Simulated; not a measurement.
**B2Br2F2H2: single points with varied inputs**

How do the results and run time of B2Br2F2H2 respond when the settings are drawn wide?

Program: an electronic-structure code, Gaussian basis. Level of theory: the settings change from run to run. These are calculated values, not measurements.

## 1. The relaxed structure

The geometry comes from an earlier relaxation with PBE0-D4 in a triple-zeta def2 set; it is a stationary point, not always the lowest conformer.

SMILES `F[B@H-]1[Br+][B@H-](F)[Br+]1`, 8 atoms, charge 0, spin multiplicity 1.

Atoms are counted from 1 here; the program's logs count them from 0.

Bond lengths: F1–B2 1.324 Å, B2–Br3 2.149 Å, B2–Br6 2.149 Å, B2–H7 1.188 Å, Br3–B4 2.149 Å, B4–F5 1.324 Å, B4–Br6 2.149 Å, B4–H8 1.188 Å. Angles: F1–B2–Br3 109.9°, F1–B2–Br6 109.9°, F1–B2–H7 122.0°, Br3–B2–Br6 95.1°, Br3–B2–H7 108.2°, Br6–B2–H7 108.2°, B2–Br3–B4 84.8°, Br3–B4–F5 110.1°, Br3–B4–Br6 95.1°, Br3–B4–H8 108.1°, F5–B4–Br6 110.1°, F5–B4–H8 122.1°, Br6–B4–H8 108.1°, B2–Br6–B4 84.8°.

As a file:

```
F     1.1687   -0.9750    1.8200
B     1.1196   -0.0036    0.9213
Br    0.8567   -0.8346   -1.0427
B    -1.1199   -0.0004   -0.9180
F    -1.2878    0.9122   -1.8622
Br   -0.8029    0.9540    0.9813
H     1.9535    0.8407    0.8592
H    -1.8878   -0.8932   -0.7588
```

## 2. B97/aug-pcseg-2

Set apart from the defaults: density fitting with def2-universal-jkfit, a grid of angular degree 47, relativity set to scalar.

File in.yaml:

```yaml
crystal:
  periodic: [false, false, false]
  atoms:
    - {symbol: F, position_ang: [1.168664, -0.975048, 1.820022]}
    - {symbol: B, position_ang: [1.119577, -0.003612, 0.921254]}
    - {symbol: Br, position_ang: [0.856707, -0.834558, -1.042719]}
    - {symbol: B, position_ang: [-1.119862, -0.000394, -0.917966]}
    - {symbol: F, position_ang: [-1.287843, 0.912175, -1.862186]}
    - {symbol: Br, position_ang: [-0.802905, 0.954021, 0.981253]}
    - {symbol: H, position_ang: [1.953491, 0.840655, 0.859172]}
    - {symbol: H, position_ang: [-1.887830, -0.893240, -0.758840]}
basis:
  gaussian: {orbitals: aug-pcseg-2, fitting: {mean_field: def2-universal-jkfit}, final_grid: {core_spheres: 20, valence_spheres: 16, degree: 47}}
hamiltonian: {xc: {name: B97}, pseudopotentials: {relativity: scalar}}
output: {forces: true}
```

Command:

```
dft run in.yaml --threads 4 --pin off --events-out ev --progress --plain --max-ram 11315MiB
```

Standard output (excerpt; [...] marks lines left out):

```text
Functional definition: B97
  name "B97"
  cite "Becke, J. Chem. Phys. 107, 8554 (1997) doi:10.1063/1.475007"
[...]
      + integral(e_c_pw_opposite_spin*poly(b97_u_opposite, cos0, cos1, cos2))
872 factors; integrals over basis functions are off by at most 1.1e0 eV
[...]
mean field -148268.70917025 eV, -5448.7745618660 hartree, gradient 4.4e-5 eV, S^2 0.000000; 0 other end points of the search recorded, 0 dependent functions left out
[...]
reference -148268.70921598 eV, -5448.7745635467 hartree; 50, 50 occupied and 298, 298 virtual orbitals, 872 factors
Total energy: -148268.70921598 eV, -5448.7745635467 hartree
Relativity: scalar
Atom 0 at     1.168664    -0.975048     1.820022 Å, force     0.015646    -0.120354     0.118782 eV/Å
Atom 1 at     1.119577    -0.003612     0.921254 Å, force     0.167014     0.166176    -0.009399 eV/Å
Atom 2 at     0.856707    -0.834558    -1.042719 Å, force     0.098085    -0.096649    -0.121220 eV/Å
Atom 3 at    -1.119862    -0.000394    -0.917966 Å, force    -0.154328    -0.174901     0.027754 eV/Å
Atom 4 at    -1.287843     0.912175    -1.862186 Å, force    -0.028895     0.111164    -0.121635 eV/Å
Atom 5 at    -0.802905     0.954021     0.981253 Å, force    -0.094768     0.109997     0.112143 eV/Å
Atom 6 at     1.953491     0.840655     0.859172 Å, force    -0.040725    -0.052309     0.012143 eV/Å
Atom 7 at    -1.887830    -0.893240    -0.758840 Å, force     0.037971     0.056875    -0.018568 eV/Å
Dipole moment:     0.014463     0.011820     0.001395 e Å
```

Wall time 12 s (4 threads of Arm Neoverse V2, shared host); peak memory 1 GiB.

Largest force 0.236 eV/Å, dipole 0.09 D.

## 3. B97/cc-pVDZ

Set apart from the defaults: charge +1, multiplicity 2, high accuracy.

in.yaml, as its differences from that of step 2:

```diff
@@ -12,4 +12,6 @@
 basis:
-  gaussian: {orbitals: aug-pcseg-2, fitting: {mean_field: def2-universal-jkfit}, final_grid: {core_spheres: 20, valence_spheres: 16, degree: 47}}
-hamiltonian: {xc: {name: B97}, pseudopotentials: {relativity: scalar}}
-output: {forces: true}
+  gaussian: {orbitals: cc-pVDZ}
+total_charge: 1
+magnetization: {spin_polarized: true, initial_magnetization: 1}
+hamiltonian: {xc: {name: B97}}
+accuracy: high
```

Launched as before.

Standard output (excerpt; [...] marks lines left out):

```text
Functional definition: B97
  name "B97"
  cite "Becke, J. Chem. Phys. 107, 8554 (1997) doi:10.1063/1.475007"
[...]
      + integral(e_c_pw_opposite_spin*poly(b97_u_opposite, cos0, cos1, cos2))
2641 factors; integrals over basis functions are off by at most 4.6e-9 eV
[...]
mean field -146894.80121549 eV, -5398.2843757968 hartree, gradient 7.5e-8 eV, S^2 0.753814; 7 other end points of the search recorded, 0 dependent functions left out
reference -146894.80121744 eV, -5398.2843758687 hartree; 50, 49 occupied and 70, 71 virtual orbitals, 2641 factors
Total energy: -146894.80121744 eV, -5398.2843758687 hartree
```

Wall time 60 s (4 threads of Arm Neoverse V2, shared host); peak memory 1.6 GiB.

⟨S²⟩ 0.754.

## 4. rPW86-PBE/cc-pVTZ

Options: a point charge of 1.00 e beside it, D3(BJ) with three-body dispersion, high accuracy, the search for lower states set to full.

in.yaml, as its differences from that of step 3:

```diff
@@ -12,6 +12,6 @@
 basis:
-  gaussian: {orbitals: cc-pVDZ}
-total_charge: 1
-magnetization: {spin_polarized: true, initial_magnetization: 1}
-hamiltonian: {xc: {name: B97}}
+  gaussian: {orbitals: cc-pVTZ, point_charges: [{charge: 1.00, position_ang: [5.486, 0.245, -0.138]}]}
+hamiltonian: {xc: {name: rPW86-PBE}, dispersion: d3bjatm}
 accuracy: high
+scf: {lower_state_search: full}
+output: {forces: true}
```

Launched as before.

Standard output (excerpt; [...] marks lines left out):

```text
Functional definition: rPW86-PBE
  name "rPW86-PBE"
  cite "Murray, Lee & Langreth, J. Chem. Theory Comput. 5, 2754 (2009) doi:10.1021/ct900365q"
  cite "Perdew, Burke & Ernzerhof, Phys. Rev. Lett. 77, 3865 (1996) doi:10.1103/PhysRevLett.77.3865"
  parent pbe
[...]
3950 factors; integrals over basis functions are off by at most 4.4e-9 eV
[...]
mean field -146978.45372341 eV, -5401.3585487613 hartree, gradient 6.0e-8 eV, S^2 0.000000; 0 other end points of the search recorded, 0 dependent functions left out
[...]
reference -146978.45373611 eV, -5401.3585492280 hartree; 50, 50 occupied and 184, 184 virtual orbitals, 3950 factors
Total energy: -146978.68322281 eV, -5401.3669827087 hartree
Atom 0 at     1.168664    -0.975048     1.820022 Å, force     0.264628    -0.486088     0.509236 eV/Å
Atom 1 at     1.119577    -0.003612     0.921254 Å, force    -0.341661     0.436825    -0.193706 eV/Å
Atom 2 at     0.856707    -0.834558    -1.042719 Å, force     0.606219    -0.435855    -0.419337 eV/Å
Atom 3 at    -1.119862    -0.000394    -0.917966 Å, force    -0.768575    -0.194456     0.010707 eV/Å
Atom 4 at    -1.287843     0.912175    -1.862186 Å, force     0.002045     0.298858    -0.350289 eV/Å
Atom 5 at    -0.802905     0.954021     0.981253 Å, force    -0.044312     0.321251     0.406000 eV/Å
Atom 6 at     1.953491     0.840655     0.859172 Å, force     0.224552     0.055034     0.027132 eV/Å
Atom 7 at    -1.887830    -0.893240    -0.758840 Å, force     0.115276    -0.001950    -0.008821 eV/Å
Dipole moment:    -0.356932     0.026370    -0.003866 e Å
```

Run time: 29 s. Hardware: 4 threads of Arm Neoverse V2, shared host; peak memory 1.5 GiB.

Largest force 0.856 eV/Å, dipole 1.72 D.

## 5. LC-wPBE/ANO-RCC-VTZP

This run has atoms shaken by 0.08 Å, high accuracy.

File in.yaml:

```yaml
crystal:
  periodic: [false, false, false]
  atoms:
    - {symbol: F, position_ang: [1.058873, -1.079728, 1.807797]}
    - {symbol: B, position_ang: [1.057381, -0.018299, 0.725326]}
    - {symbol: Br, position_ang: [0.944803, -0.859342, -1.079230]}
    - {symbol: B, position_ang: [-1.264145, -0.092780, -0.875316]}
    - {symbol: F, position_ang: [-1.249747, 0.883995, -1.720583]}
    - {symbol: Br, position_ang: [-0.743286, 0.896792, 0.880597]}
    - {symbol: H, position_ang: [1.859568, 0.860161, 0.717791]}
    - {symbol: H, position_ang: [-2.025084, -0.775986, -0.751353]}
basis:
  gaussian: {orbitals: ANO-RCC-VTZP}
hamiltonian: {xc: {name: LC-wPBE}}
accuracy: high
output: {forces: true}
```

Launched as before.

Standard output (excerpt; [...] marks lines left out):

```text
Functional definition: LC-wPBE
  name "LC-wPBE"
  cite "Vydrov & Scuseria, J. Chem. Phys. 125, 234109 (2006) doi:10.1063/1.2409292"
  cite "Heyd & Scuseria, J. Chem. Phys. 120, 7274 (2004) doi:10.1063/1.1668634"
  cite "Ernzerhof & Perdew, J. Chem. Phys. 109, 3313 (1998) doi:10.1063/1.476928"
  cite "Perdew, Burke & Ernzerhof, Phys. Rev. Lett. 77, 3865 (1996) doi:10.1103/PhysRevLett.77.3865"
  parent pbe
[...]
4430 factors; integrals over basis functions are off by at most 4.2e-9 eV
933 factors; integrals over basis functions are off by at most 1.9e-9 eV
[...]
mean field -148650.87874708 eV, -5462.8190347705 hartree, gradient 3.9e-8 eV, S^2 0.000000; 0 other end points of the search recorded, 0 dependent functions left out
[...]
reference -148650.87874708 eV, -5462.8190347705 hartree; 50, 50 occupied and 184, 184 virtual orbitals, 4430 factors
Total energy: -148650.87874708 eV, -5462.8190347705 hartree
Relativity: scalar
Atom 0 at     1.058873    -1.079728     1.807797 Å, force     0.239890     2.596350    -2.705446 eV/Å
Atom 1 at     1.057381    -0.018299     0.725326 Å, force     0.451530    -2.154493     2.888405 eV/Å
Atom 2 at     0.944803    -0.859342    -1.079230 Å, force    -0.763977    -0.531136    -0.321947 eV/Å
Atom 3 at    -1.264145    -0.092780    -0.875316 Å, force     4.815771     4.071838     0.360890 eV/Å
Atom 4 at    -1.249747     0.883995    -1.720583 Å, force    -0.463158     0.674262    -1.836722 eV/Å
Atom 5 at    -0.743286     0.896792     0.880597 Å, force    -0.647500     0.055821     0.794378 eV/Å
Atom 6 at     1.859568     0.860161     0.717791 Å, force     0.256466    -0.332195     0.316797 eV/Å
Atom 7 at    -2.025084    -0.775986    -0.751353 Å, force    -3.889021    -4.380446     0.503646 eV/Å
Dipole moment:    -0.323108     0.175378    -0.324683 e Å
```

Run time: 3.6 min. Hardware: 4 threads of Arm Neoverse V2, shared host; peak memory 2.4 GiB.

Largest force 6.317 eV/Å, dipole 2.36 D.

## 6. B97/def2-mTZVP

File in.yaml:

```yaml
crystal:
  periodic: [false, false, false]
  atoms:
    - {symbol: F, position_ang: [1.168664, -0.975048, 1.820022]}
    - {symbol: B, position_ang: [1.119577, -0.003612, 0.921254]}
    - {symbol: Br, position_ang: [0.856707, -0.834558, -1.042719]}
    - {symbol: B, position_ang: [-1.119862, -0.000394, -0.917966]}
    - {symbol: F, position_ang: [-1.287843, 0.912175, -1.862186]}
    - {symbol: Br, position_ang: [-0.802905, 0.954021, 0.981253]}
    - {symbol: H, position_ang: [1.953491, 0.840655, 0.859172]}
    - {symbol: H, position_ang: [-1.887830, -0.893240, -0.758840]}
basis:
  gaussian: {orbitals: def2-mTZVP}
hamiltonian: {xc: {name: B97}}
```

The command is unchanged.

Standard output (excerpt; [...] marks lines left out):

```text
Functional definition: B97
  name "B97"
  cite "Becke, J. Chem. Phys. 107, 8554 (1997) doi:10.1063/1.475007"
[...]
      + integral(e_c_pw_opposite_spin*poly(b97_u_opposite, cos0, cos1, cos2))
1354 factors; integrals over basis functions are off by at most 9.6e-4 eV
[...]
mean field -146909.36260632 eV, -5398.8194970398 hartree, gradient 4.2e-6 eV, S^2 0.000000; 0 other end points of the search recorded, 0 dependent functions left out
reference -146909.36263168 eV, -5398.8194979719 hartree; 50, 50 occupied and 104, 104 virtual orbitals, 1354 factors
Total energy: -146909.36263168 eV, -5398.8194979719 hartree
```

Wall time 4.4 s (4 threads of Arm Neoverse V2, shared host).

## 7. r2SCAN/ANO-RCC-VTZP

in.yaml, as its differences from that of step 6:

```diff
@@ -12,3 +12,3 @@
 basis:
-  gaussian: {orbitals: def2-mTZVP}
-hamiltonian: {xc: {name: B97}}
+  gaussian: {orbitals: ANO-RCC-VTZP}
+hamiltonian: {xc: {name: r2SCAN}}
```

Same command.

Standard output:

```text
Functional definition: r2SCAN
  name "r2SCAN"
  cite "Furness, Kaplan, Ning, Perdew & Sun, J. Phys. Chem. Lett. 11, 8208 (2020) doi:10.1021/acs.jpclett.0c02405"
  cite "Furness, Kaplan, Ning, Perdew & Sun, J. Phys. Chem. Lett. 11, 9248 (2020) doi:10.1021/acs.jpclett.0c03077"
  parent r2scan
  parameter k0 = 0.174
  parameter k1 = 0.065
  parameter a1 = 4.9479
  exchange = r2scan_x(k0 = k0, k1 = k1, a1 = a1)
  correlation = r2scan_c
1920 factors; their error is unknown
mean field evaluation 1: about -148665.0657 eV, gradient 4.5e1 eV
mean field evaluation 2: about -148657.4219 eV, gradient 8.3e1 eV
mean field evaluation 4: about -148668.6299 eV, gradient 5.0e0 eV
mean field evaluation 8: about -148668.6909 eV, gradient 4.5e-2 eV
mean field evaluation 16: about -148668.6271 eV, gradient 6.4e-5 eV
mean field -148668.62714684 eV, -5463.4712764315 hartree, gradient 6.4e-5 eV, S^2 0.000000; 0 other end points of the search recorded, 0 dependent functions left out
reference -148668.62716675 eV, -5463.4712771634 hartree; 50, 50 occupied and 184, 184 virtual orbitals, 1920 factors
Total energy: -148668.62716675 eV, -5463.4712771634 hartree
Relativity: scalar
```

Wall time 9.5 s (4 threads of Arm Neoverse V2, shared host); peak memory 0.56 GiB.

## 8. revPBE/6-31G*

Set apart from the defaults: atoms shaken by 0.03 Å, D3(BJ) with three-body dispersion, high accuracy, the search for lower states set to off.

File in.yaml:

```yaml
crystal:
  periodic: [false, false, false]
  atoms:
    - {symbol: F, position_ang: [1.104164, -0.974493, 1.776894]}
    - {symbol: B, position_ang: [1.085281, -0.025379, 0.930884]}
    - {symbol: Br, position_ang: [0.828465, -0.871945, -1.020294]}
    - {symbol: B, position_ang: [-1.117926, -0.005835, -0.879795]}
    - {symbol: F, position_ang: [-1.329068, 0.915168, -1.905000]}
    - {symbol: Br, position_ang: [-0.858151, 0.964202, 1.012169]}
    - {symbol: H, position_ang: [1.996608, 0.837742, 0.849841]}
    - {symbol: H, position_ang: [-1.941175, -0.893688, -0.726307]}
basis:
  gaussian: {orbitals: "6-31G*"}
hamiltonian: {xc: {name: revPBE}, dispersion: d3bjatm}
accuracy: high
scf: {lower_state_search: off}
output: {forces: true}
```

The command is unchanged.

Standard output (excerpt; [...] marks lines left out):

```text
Functional definition: revPBE
  name "revPBE"
  cite "Zhang & Yang, Phys. Rev. Lett. 80, 890 (1998) doi:10.1103/PhysRevLett.80.890"
  cite "Perdew, Burke & Ernzerhof, Phys. Rev. Lett. 77, 3865 (1996) doi:10.1103/PhysRevLett.77.3865"
[...]
2695 factors; integrals over basis functions are off by at most 6.7e-9 eV
[...]
mean field -146884.67310419 eV, -5397.9121745717 hartree, gradient 4.1e-8 eV, S^2 0.000000; 0 other end points of the search recorded, 0 dependent functions left out
[...]
reference -146884.67310760 eV, -5397.9121746969 hartree; 50, 50 occupied and 84, 84 virtual orbitals, 2695 factors
Total energy: -146885.21783303 eV, -5397.9321929872 hartree
Atom 0 at     1.104164    -0.974493     1.776894 Å, force     0.136263    -2.436725     2.442981 eV/Å
Atom 1 at     1.085281    -0.025379     0.930884 Å, force     1.060035     3.031578    -1.903586 eV/Å
Atom 2 at     0.828465    -0.871945    -1.020294 Å, force     0.065773    -0.143616    -0.592007 eV/Å
Atom 3 at    -1.117926    -0.005835    -0.879795 Å, force    -1.099292     0.591445    -1.367770 eV/Å
Atom 4 at    -1.329068     0.915168    -1.905000 Å, force     0.428939    -0.954259     1.261281 eV/Å
Atom 5 at    -0.858151     0.964202     1.012169 Å, force    -0.070356     0.308393     0.055466 eV/Å
Atom 6 at     1.996608     0.837742     0.849841 Å, force    -0.940162    -0.670711     0.099649 eV/Å
Atom 7 at    -1.941175    -0.893688    -0.726307 Å, force     0.418800     0.273896     0.003986 eV/Å
Dipole moment:     0.107189    -0.064766     0.126966 e Å
Checks for a lower state left out: stability, starts, cluster_reference, orbital_swaps, neighbouring_geometries, increment
```

Run time: 4.4 s. Hardware: 4 threads of Arm Neoverse V2, shared host.

Largest force 3.733 eV/Å, dipole 0.86 D.

## 9. B2PLYP/6-31G*

Options: atoms shaken by 0.03 Å.

File in.yaml:

```yaml
crystal:
  periodic: [false, false, false]
  atoms:
    - {symbol: F, position_ang: [1.152499, -1.004214, 1.819885]}
    - {symbol: B, position_ang: [1.056712, -0.011327, 0.913416]}
    - {symbol: Br, position_ang: [0.803228, -0.842525, -1.063195]}
    - {symbol: B, position_ang: [-1.114853, 0.023171, -0.938231]}
    - {symbol: F, position_ang: [-1.318176, 0.900024, -1.838428]}
    - {symbol: Br, position_ang: [-0.870167, 0.948492, 1.034108]}
    - {symbol: H, position_ang: [1.965713, 0.808725, 0.867795]}
    - {symbol: H, position_ang: [-1.916562, -0.905113, -0.753028]}
basis:
  gaussian: {orbitals: "6-31G*"}
hamiltonian: {xc: {name: B2PLYP}}
```

Same command.

Standard output (excerpt; [...] marks lines left out):

```text
Functional definition: B2PLYP
  name "B2PLYP"
  cite "Grimme, J. Chem. Phys. 124, 034108 (2006) doi:10.1063/1.2148954"
  cite "Becke, Phys. Rev. A 38, 3098 (1988) doi:10.1103/PhysRevA.38.3098"
  cite "Lee, Yang & Parr, Phys. Rev. B 37, 785 (1988) doi:10.1103/PhysRevB.37.785"
[...]
1259 factors; integrals over basis functions are off by at most 8.7e-4 eV
[...]
mean field -146862.54659801 eV, -5397.0990404673 hartree, gradient 5.6e-6 eV, S^2 0.000000; 0 other end points of the search recorded, 0 dependent functions left out
22 core orbitals not correlated: weight in the atoms' cores, before any rotation towards them, 1.000 or more for the frozen orbitals, at most 0.000 for the correlated occupied ones
reference -146862.54673954 eV, -5397.0990456684 hartree; 28, 28 occupied and 84, 84 virtual orbitals, 1259 factors
second order -33.79344425 eV of doubles, -0.00000000 eV of singles
Total energy: -146871.67096948 eV, -5397.4343549344 hartree
```

Wall time 2.9 s (4 threads of Arm Neoverse V2, shared host).

## 10. BLYP/cc-pVTZ

This run has atoms shaken by 0.15 Å.

File in.yaml:

```yaml
crystal:
  periodic: [false, false, false]
  atoms:
    - {symbol: F, position_ang: [1.157726, -0.832853, 1.802423]}
    - {symbol: B, position_ang: [0.975197, 0.022147, 0.704097]}
    - {symbol: Br, position_ang: [0.745907, -0.697376, -1.006338]}
    - {symbol: B, position_ang: [-1.200665, 0.144789, -0.852077]}
    - {symbol: F, position_ang: [-1.316275, 0.944982, -1.741230]}
    - {symbol: Br, position_ang: [-0.959824, 0.881642, 1.244185]}
    - {symbol: H, position_ang: [2.008033, 0.957306, 0.746579]}
    - {symbol: H, position_ang: [-1.921965, -0.786371, -0.731564]}
basis:
  gaussian: {orbitals: cc-pVTZ}
hamiltonian: {xc: {name: BLYP}}
```

Same command.

Standard output:

```text
Functional definition: BLYP
  name "BLYP"
  cite "Becke, Phys. Rev. A 38, 3098 (1988) doi:10.1103/PhysRevA.38.3098"
  cite "Lee, Yang & Parr, Phys. Rev. B 37, 785 (1988) doi:10.1103/PhysRevB.37.785"
  parameter beta = 0.0042
  parameter a = 0.04918
  parameter b = 0.132
  parameter c = 0.2533
  parameter d = 0.349
  exchange = b88_x(beta = beta)
  correlation = lyp_c(a = a, b = b, c = c, d = d)
1584 factors; their error is unknown
mean field evaluation 1: about -146913.8970 eV, gradient 5.6e1 eV
mean field evaluation 2: about -146897.0813 eV, gradient 1.2e2 eV
mean field evaluation 4: about -146919.3161 eV, gradient 9.0e0 eV
mean field evaluation 8: about -146919.4867 eV, gradient 1.9e-1 eV
mean field evaluation 16: about -146919.4499 eV, gradient 2.9e-4 eV
mean field -146919.44994379 eV, -5399.1901998543 hartree, gradient 5.2e-5 eV, S^2 0.000000; 0 other end points of the search recorded, 0 dependent functions left out
reference -146919.45028298 eV, -5399.1902123195 hartree; 50, 50 occupied and 184, 184 virtual orbitals, 1584 factors
Total energy: -146919.45028298 eV, -5399.1902123195 hartree
```

It took 2.2 s on 4 threads of Arm Neoverse V2, shared host.

## 11. All runs side by side

```
               level  charge  multiplicity               geometry  functions  energy (eV)     time
     B97/aug-pcseg-2       0             1                relaxed        348  -148268.709     12 s
         B97/cc-pVDZ       1             2                relaxed        120  -146894.801     60 s
   rPW86-PBE/cc-pVTZ       0             1  relaxed, point charge        234  -146978.683     29 s
LC-wPBE/ANO-RCC-VTZP       0             1                 shaken        234  -148650.879  3.6 min
      B97/def2-mTZVP       0             1                relaxed        154  -146909.363    4.4 s
 r2SCAN/ANO-RCC-VTZP       0             1                relaxed        234  -148668.627    9.5 s
       revPBE/6-31G*       0             1                 shaken        134  -146885.218    4.4 s
       B2PLYP/6-31G*       0             1                 shaken        134  -146871.671    2.9 s
        BLYP/cc-pVTZ       0             1                 shaken        234  -146919.450    2.2 s
```

## 12. What came out

| quantity | value |
| --- | --- |
| runs | 9 |
| quickest | BLYP/cc-pVTZ, 2.2 s |
| slowest | LC-wPBE/ANO-RCC-VTZP, 3.6 min |
| spread of total energies, same state and geometry | 1759.3 eV |

LC-wPBE/ANO-RCC-VTZP took 95 times as long as BLYP/cc-pVTZ. The jobs differ in tasks and options as well as level. The totals spread over 1759 eV; they can't be compared across methods or bases. Some of these runs are scalar-relativistic and others not, which shifts the totals of all-electron atoms past neon by several eV an atom and more; core potentials, where a basis has them, take the core out of the total altogether. At the PBE0-D4/def2-TZVP geometry and in the same state, the sound runs without point charges leave forces up to 0.24 eV/Å (B97/aug-pcseg-2), against 6.3 eV/Å where the atoms were moved.
